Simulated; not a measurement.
# ZnPb2N2: which structure is lowest, part 2 of 4

2 trial structures of ZnPb2N2 are relaxed, then compared.

DFT PBE, scalar-relativistic, plane waves, PAW. The steps go on from the part before.

## Step 5: Quick check of gap, pressure and forces (candidate B)

Input file input.yaml:

```yaml
crystal:
  lattice:
    - [3.64673137, 0.0, 0.0]
    - [0.0, 11.48220362, 0.0]
    - [0.0, 0.0, 6.60781603]
  atoms:
    - { symbol: Zn, position: [0.5, 0.5, 0.61809044] }
    - { symbol: Zn, position: [0.0, 0.0, 0.38190956] }
    - { symbol: Pb, position: [0.5, 0.73640502, 0.26868962] }
    - { symbol: Pb, position: [0.5, 0.26359498, 0.26868962] }
    - { symbol: Pb, position: [0.0, 0.76359498, 0.73131038] }
    - { symbol: Pb, position: [0.0, 0.23640502, 0.73131038] }
    - { symbol: "N", position: [0.5, 0.34064436, 0.60283855] }
    - { symbol: "N", position: [0.5, 0.65935564, 0.60283855] }
    - { symbol: "N", position: [0.0, 0.15935564, 0.39716145] }
    - { symbol: "N", position: [0.0, 0.84064436, 0.39716145] }
basis:
  ecutwfc: 420
kpoints:
  mp_grid: { grid: [6, 2, 4] }
hamiltonian:
  xc: pbe
scf:
  occupations: { method: gaussian, width: 0.1 }
  lower_state_search: "off"
output:
  forces: true
  stress: true
  eigenvalues: true
```

The run is started by

```sh
> dft run input.yaml --threads 1 --pin off --max-ram 2560MiB --backend cpu --events-out ev --progress --plain --runs-dir out
```

Standard output (excerpt; [...] marks lines left out):

```text
[...]
SCF converged after 9 iterations
Free energy (F): -55795.896006 eV
[...]
E sigma→0 (E₀):  -55795.896006 eV
Entropy (-TS):   -0.000000 eV (-0.000 meV/atom)
Fermi energy:    5.697276 eV
[...]
--- Forces (eV/Å), atoms counted from 1 ---
  atom   1  Zn     0.00000000     0.00000000    -0.03081363
  atom   2  Zn     0.00000000     0.00000000     0.03081363
  atom   3  Pb     0.00000000     0.02684405     0.09266651
[...]
  atom   5  Pb     0.00000000    -0.02684405    -0.09266651
  atom   6  Pb     0.00000000     0.02684405    -0.09266651
  atom   7  N      0.00000000     0.14226814     0.01739696
  atom   8  N      0.00000000    -0.14226814     0.01739696
[...]
--- Stress (GPa, compression-positive) ---
        0.004874       0.000000       0.000000
        0.000000      -0.744298       0.000000
        0.000000       0.000000      -0.018752
  P = ⅓ Tr σ = -0.2527 GPa (-2.527 kbar)
--- Band table (eV; the first three rows and the last of 24) ---
[...]
```

Wall time 30 s (1 thread of Intel Xeon Platinum 8375C at 2.90GHz (Ice Lake), shared host); peak memory 0.71 GiB.

The probe gives pressure -0.3 GPa, largest force 0.14 eV/Å, gap on this mesh 0.64 eV. The gap decides the next run's mesh: 8×4×4 points and a smearing of 0.02 eV.

[end of part 2 of 4]
